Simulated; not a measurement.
# BeMe(NMe2) (C₃H₉BeN): one molecule under many settings

How do the results and run time of BeMe(NMe2) (C₃H₉BeN) respond when the settings are drawn wide?

Computed with an electronic-structure code, Gaussian basis. Level: the settings change from run to run.

### 1 The relaxed structure

The geometry comes from an earlier relaxation with PBE-D4/def2-SVP; it is a stationary point, not always the lowest conformer.

14 atoms, charge 0, spin multiplicity 1.

Atoms are counted from 1 here; the program's logs count them from 0.

Bond lengths: Be1–C2 1.683 Å, Be1–N6 1.519 Å, C2–H3 1.112 Å, C2–H4 1.113 Å, C2–H5 1.113 Å, N6–C7 1.451 Å, N6–C8 1.450 Å, C7–H9 1.118 Å, C7–H10 1.110 Å, C7–H11 1.118 Å, C8–H12 1.110 Å, C8–H13 1.118 Å, C8–H14 1.118 Å. Angles: C2–Be1–N6 179.6°, Be1–C2–H3 113.4°, Be1–C2–H4 111.9°, Be1–C2–H5 111.9°, H3–C2–H4 106.7°, H3–C2–H5 106.7°, H4–C2–H5 105.8°, Be1–N6–C7 123.5°, Be1–N6–C8 123.5°, C7–N6–C8 113.0°, N6–C7–H9 112.1°, N6–C7–H10 111.2°, N6–C7–H11 112.1°, H9–C7–H10 107.3°, H9–C7–H11 106.7°, H10–C7–H11 107.2°, N6–C8–H12 111.2°, N6–C8–H13 112.1° and more.

### 2 wB97M-V/def2-mTZVP

This run has unrestricted orbitals, coordinates scaled by 1.12.

The input, in.yaml:

```yaml
crystal:
  periodic: [false, false, false]
  atoms:
    - {symbol: Be, position_ang: [0.009253, -0.010931, 1.075849]}
    - {symbol: C, position_ang: [0.000103, -0.023486, 2.961182]}
    - {symbol: H, position_ang: [1.087573, -0.371553, 3.457643]}
    - {symbol: H, position_ang: [-0.864670, -0.796653, 3.417424]}
    - {symbol: H, position_ang: [-0.264875, 1.099406, 3.433074]}
    - {symbol: N, position_ang: [0.005656, 0.003572, -0.625428]}
    - {symbol: C, position_ang: [-0.401933, -1.281215, -1.532285]}
    - {symbol: C, position_ang: [0.409476, 1.302985, -1.512874]}
    - {symbol: H, position_ang: [-1.382419, -1.042640, -2.273696]}
    - {symbol: H, position_ang: [-0.705846, -2.254568, -0.820610]}
    - {symbol: H, position_ang: [0.533653, -1.645910, -2.280327]}
    - {symbol: H, position_ang: [0.713517, 2.265566, -0.786742]}
    - {symbol: H, position_ang: [1.388753, 1.077600, -2.259957]}
    - {symbol: H, position_ang: [-0.528240, 1.677851, -2.253243]}
basis:
  gaussian: {orbitals: def2-mTZVP}
magnetization: {spin_polarized: true, initial_magnetization: 0}
hamiltonian: {xc: {name: wB97M-V}}
scf: {omitted_lower_state_checks: [starts]}
output: {forces: true}
```

Started as:

```sh
$ dft run in.yaml --threads 2 --pin off --events-out ev --progress --plain --max-ram 4352MiB
```

Output, cut to the lines that bear on the results:

```text
Functional definition: wB97M-V
  name "wB97M-V"
  cite "Mardirossian & Head-Gordon, J. Chem. Phys. 144, 214110 (2016) doi:10.1063/1.4952647"
  cite "Becke, J. Chem. Phys. 107, 8554 (1997) doi:10.1063/1.475007"
  cite "Vydrov & Van Voorhis, J. Chem. Phys. 133, 244103 (2010) doi:10.1063/1.3521275"
  # Of w^i u^j: cxij and so on, Table III.
[...]
  gx(w, u) = 1 - cx + cx01*u + cx10*w
  gss(w, u) = css00 + css04*u^4 + css10*w + css20*w^2 + css43*w^4*u^3
  gos(w, u) = cos00 + cos10*w + (cos20 + cos21*u)*w^2 + (cos60 + cos61*u)*w^6
[...]
      + integral(e_c_pw_mod_opposite_spin*gos(b97_w_opposite, b97_u_opposite)) + vv10(b, c)
[...]
1155 factors; integrals over basis functions are off by at most 1.1e-3 eV
371 factors; integrals over basis functions are off by at most 1.6e-5 eV
[...]
mean field -5143.99264985 eV, -189.0382431585 hartree, gradient 2.2e-5 eV, S^2 0.000000; 0 other end points of the search recorded, 0 dependent functions left out
[...]
reference -5143.99271604 eV, -189.0382455910 hartree; 19, 19 occupied and 95, 95 virtual orbitals, 1155 factors
Total energy: -5143.99271604 eV, -189.0382455910 hartree
Atom 0 at     0.009253    -0.010931     1.075849 Å, force    -0.013326     0.010991    -0.949046 eV/Å
Atom 1 at     0.000103    -0.023486     2.961182 Å, force    -0.101907     0.020895     1.375168 eV/Å
Atom 2 at     1.087573    -0.371553     3.457643 Å, force    -2.982081     0.954258    -1.337278 eV/Å
Atom 3 at    -0.864670    -0.796653     3.417424 Å, force     2.358671     2.096371    -1.208647 eV/Å
Atom 4 at    -0.264875     1.099406     3.433074 Å, force     0.729683    -3.052995    -1.251302 eV/Å
Atom 5 at     0.005656     0.003572    -0.625428 Å, force    -0.001811     0.005990    -0.868686 eV/Å
Atom 6 at    -0.401933    -1.281215    -1.532285 Å, force     0.014805     0.048042    -0.312020 eV/Å
Atom 7 at     0.409476     1.302985    -1.512874 Å, force    -0.013766    -0.043323    -0.312996 eV/Å
Atom 8 at    -1.382419    -1.042640    -2.273696 Å, force     2.703669    -0.516422     2.132562 eV/Å
Atom 9 at    -0.705846    -2.254568    -0.820610 Å, force     0.889169     2.844902    -1.824377 eV/Å
Atom 10 at     0.533653    -1.645910    -2.280327 Å, force    -2.498464     1.121148     2.149878 eV/Å
Atom 11 at     0.713517     2.265566    -0.786742 Å, force    -0.889125    -2.817731    -1.866547 eV/Å
Atom 12 at     1.388753     1.077600    -2.259957 Å, force    -2.699949     0.478890     2.145414 eV/Å
Atom 13 at    -0.528240     1.677851    -2.253243 Å, force     2.504431    -1.151017     2.127878 eV/Å
Dipole moment:    -0.000789     0.001580    -0.157042 e Å
Checks for a lower state left out: starts
```

It took 30 s on 2 threads of Arm Neoverse N1, shared host; peak memory 0.55 GiB.

Largest force 3.495 eV/Å, dipole 0.75 D, ⟨S²⟩ 0.000.

### 3 revPBE0/def2-SVPD

This run has atoms shaken by 0.15 Å, D3(BJ) dispersion.

The input, in.yaml:

```yaml
crystal:
  periodic: [false, false, false]
  atoms:
    - {symbol: Be, position_ang: [0.324278, -0.079580, 0.864896]}
    - {symbol: C, position_ang: [-0.040154, -0.214630, 2.476902]}
    - {symbol: H, position_ang: [0.864283, -0.363878, 3.099747]}
    - {symbol: H, position_ang: [-0.739888, -0.739231, 3.222330]}
    - {symbol: H, position_ang: [-0.173945, 0.972330, 3.226246]}
    - {symbol: N, position_ang: [0.031248, 0.083155, -0.792386]}
    - {symbol: C, position_ang: [-0.111866, -0.927544, -1.523061]}
    - {symbol: C, position_ang: [0.513813, 1.168948, -1.418649]}
    - {symbol: H, position_ang: [-1.295833, -0.891258, -1.884144]}
    - {symbol: H, position_ang: [-0.571810, -2.020205, -0.899055]}
    - {symbol: H, position_ang: [0.346600, -1.615582, -1.805156]}
    - {symbol: H, position_ang: [0.965318, 2.038288, -0.787195]}
    - {symbol: H, position_ang: [1.101320, 1.009637, -2.091027]}
    - {symbol: H, position_ang: [-0.501618, 1.163721, -2.405256]}
basis:
  gaussian: {orbitals: def2-SVPD}
hamiltonian: {xc: {name: revPBE0}, dispersion: d3bj}
scf: {omitted_lower_state_checks: [starts]}
output: {forces: true}
```

Same command.

Output, cut to the lines that bear on the results:

```text
Functional definition: revPBE0
  name "revPBE0"
  cite "Zhang & Yang, Phys. Rev. Lett. 80, 890 (1998) doi:10.1103/PhysRevLett.80.890"
  cite "Adamo & Barone, J. Chem. Phys. 110, 6158 (1999) doi:10.1063/1.478522"
  cite "Perdew, Burke & Ernzerhof, Phys. Rev. Lett. 77, 3865 (1996) doi:10.1103/PhysRevLett.77.3865"
[...]
1410 factors; their error is unknown
[...]
mean field -5135.29823517 eV, -188.7187293123 hartree, gradient 1.1e-5 eV, S^2 0.000000; 0 other end points of the search recorded, 0 dependent functions left out
[...]
reference -5135.29830113 eV, -188.7187317363 hartree; 19, 19 occupied and 145, 145 virtual orbitals, 1410 factors
Total energy: -5135.86146577 eV, -188.7394276552 hartree
Atom 0 at     0.324278    -0.079580     0.864896 Å, force    -1.772842     0.134781    -2.338764 eV/Å
[...]
Atom 5 at     0.031248     0.083155    -0.792386 Å, force     4.050501     3.763949    10.873102 eV/Å
Atom 6 at    -0.111866    -0.927544    -1.523061 Å, force   -15.784105     0.214505     2.444620 eV/Å
Atom 7 at     0.513813     1.168948    -1.418649 Å, force    -8.026950     5.023971     3.693118 eV/Å
Atom 8 at    -1.295833    -0.891258    -1.884144 Å, force     2.496377    -0.126866    -1.114381 eV/Å
Atom 9 at    -0.571810    -2.020205    -0.899055 Å, force     0.339476     2.371599     0.323685 eV/Å
Atom 10 at     0.346600    -1.615582    -1.805156 Å, force     9.751220    -9.963073    -6.903416 eV/Å
Atom 11 at     0.965318     2.038288    -0.787195 Å, force    -1.770143    -0.962046    -0.954176 eV/Å
Atom 12 at     1.101320     1.009637    -2.091027 Å, force     8.289414    -2.319221    -7.949772 eV/Å
Atom 13 at    -0.501618     1.163721    -2.405256 Å, force     1.645726     1.881275     1.887026 eV/Å
Dipole moment:     0.429208    -0.093543     0.251193 e Å
Checks for a lower state left out: starts
```

Run time: 7.5 s. Hardware: 2 threads of Arm Neoverse N1, shared host.

Largest force 15.974 eV/Å, dipole 2.43 D.

### 4 CAM-B3LYP/6-31++G**

Options: a grid of angular degree 47, a point charge of 0.50 e beside it, D3(BJ) dispersion.

The input, in.yaml:

```yaml
crystal:
  periodic: [false, false, false]
  atoms:
    - {symbol: Be, position_ang: [0.008262, -0.009760, 0.960579]}
    - {symbol: C, position_ang: [0.000092, -0.020970, 2.643913]}
    - {symbol: H, position_ang: [0.971047, -0.331744, 3.087181]}
    - {symbol: H, position_ang: [-0.772027, -0.711297, 3.051272]}
    - {symbol: H, position_ang: [-0.236496, 0.981612, 3.065245]}
    - {symbol: N, position_ang: [0.005050, 0.003190, -0.558418]}
    - {symbol: C, position_ang: [-0.358869, -1.143942, -1.368112]}
    - {symbol: C, position_ang: [0.365604, 1.163379, -1.350781]}
    - {symbol: H, position_ang: [-1.234303, -0.930929, -2.030085]}
    - {symbol: H, position_ang: [-0.630220, -2.013007, -0.732688]}
    - {symbol: H, position_ang: [0.476476, -1.469563, -2.036006]}
    - {symbol: H, position_ang: [0.637069, 2.022826, -0.702448]}
    - {symbol: H, position_ang: [1.239958, 0.962143, -2.017819]}
    - {symbol: H, position_ang: [-0.471643, 1.498081, -2.011824]}
basis:
  gaussian: {orbitals: "6-31++G**", final_grid: {core_spheres: 20, valence_spheres: 16, degree: 47}, point_charges: [{charge: 0.50, position_ang: [5.386, 0.178, -0.552]}]}
hamiltonian: {xc: {name: CAM-B3LYP}, dispersion: d3bj}
scf: {omitted_lower_state_checks: [starts]}
output: {forces: true}
```

Launched as before.

Output, cut to the lines that bear on the results:

```text
Functional definition: CAM-B3LYP
  name "CAM-B3LYP"
  cite "Yanai, Tew & Handy, Chem. Phys. Lett. 393, 51 (2004) doi:10.1016/j.cplett.2004.06.011"
  cite "Iikura, Tsuneda, Yanai & Hirao, J. Chem. Phys. 115, 3540 (2001) doi:10.1063/1.1383587"
  cite "Becke, Phys. Rev. A 38, 3098 (1988) doi:10.1103/PhysRevA.38.3098"
  cite "Lee, Yang & Parr, Phys. Rev. B 37, 785 (1988) doi:10.1103/PhysRevB.37.785"
  cite "Vosko, Wilk & Nusair, Can. J. Phys. 58, 1200 (1980) doi:10.1139/p80-159"
[...]
  # Exact exchange under (alpha + beta erf(omega r))/r, Becke's under what is left of 1/r.
[...]
1353 factors; integrals over basis functions are off by at most 1.0e-3 eV
467 factors; integrals over basis functions are off by at most 1.9e-5 eV
[...]
mean field -5147.36363066 eV, -189.1621244185 hartree, gradient 4.8e-5 eV, S^2 0.000000; 0 other end points of the search recorded, 0 dependent functions left out
[...]
Atom 5 at     0.005050     0.003190    -0.558418 Å, force     0.152843     0.027867     0.267352 eV/Å
Atom 6 at    -0.358869    -1.143942    -1.368112 Å, force    -0.172855    -0.390879    -0.355061 eV/Å
Atom 7 at     0.365604     1.163379    -1.350781 Å, force     0.032723     0.370181    -0.291872 eV/Å
Atom 8 at    -1.234303    -0.930929    -2.030085 Å, force     0.424034    -0.066125     0.355183 eV/Å
Atom 9 at    -0.630220    -2.013007    -0.732688 Å, force     0.127210     0.423407    -0.281423 eV/Å
Atom 10 at     0.476476    -1.469563    -2.036006 Å, force    -0.355608     0.169427     0.320576 eV/Å
Atom 11 at     0.637069     2.022826    -0.702448 Å, force    -0.149311    -0.391143    -0.272427 eV/Å
Atom 12 at     1.239958     0.962143    -2.017819 Å, force    -0.376377     0.045574     0.276224 eV/Å
Atom 13 at    -0.471643     1.498081    -2.011824 Å, force     0.402950    -0.183544     0.340864 eV/Å
Dipole moment:    -0.112224    -0.002856    -0.124850 e Å
Checks for a lower state left out: starts
```

Run time: 14 s. Hardware: 2 threads of Arm Neoverse N1, shared host.

Largest force 0.559 eV/Å, dipole 0.81 D.

### 5 All runs side by side

```
              level  charge  multiplicity               geometry  functions  energy (eV)   time
 wB97M-V/def2-mTZVP       0             1                 scaled        114    -5143.993   30 s
  revPBE0/def2-SVPD       0             1                 shaken        164    -5135.861  7.5 s
CAM-B3LYP/6-31++G**       0             1  relaxed, point charge        149    -5147.548   14 s
```

### 6 What came out

| quantity | value |
| --- | --- |
| runs | 3 |
| quickest | revPBE0/def2-SVPD, 7.5 s |
| slowest | wB97M-V/def2-mTZVP, 30 s |

What this shows: The runs differ in state or geometry as well as level, so their energies can't be set against each other. Run time spans a factor of 4, from revPBE0/def2-SVPD to wB97M-V/def2-mTZVP. The jobs differ in tasks and options as well as level.
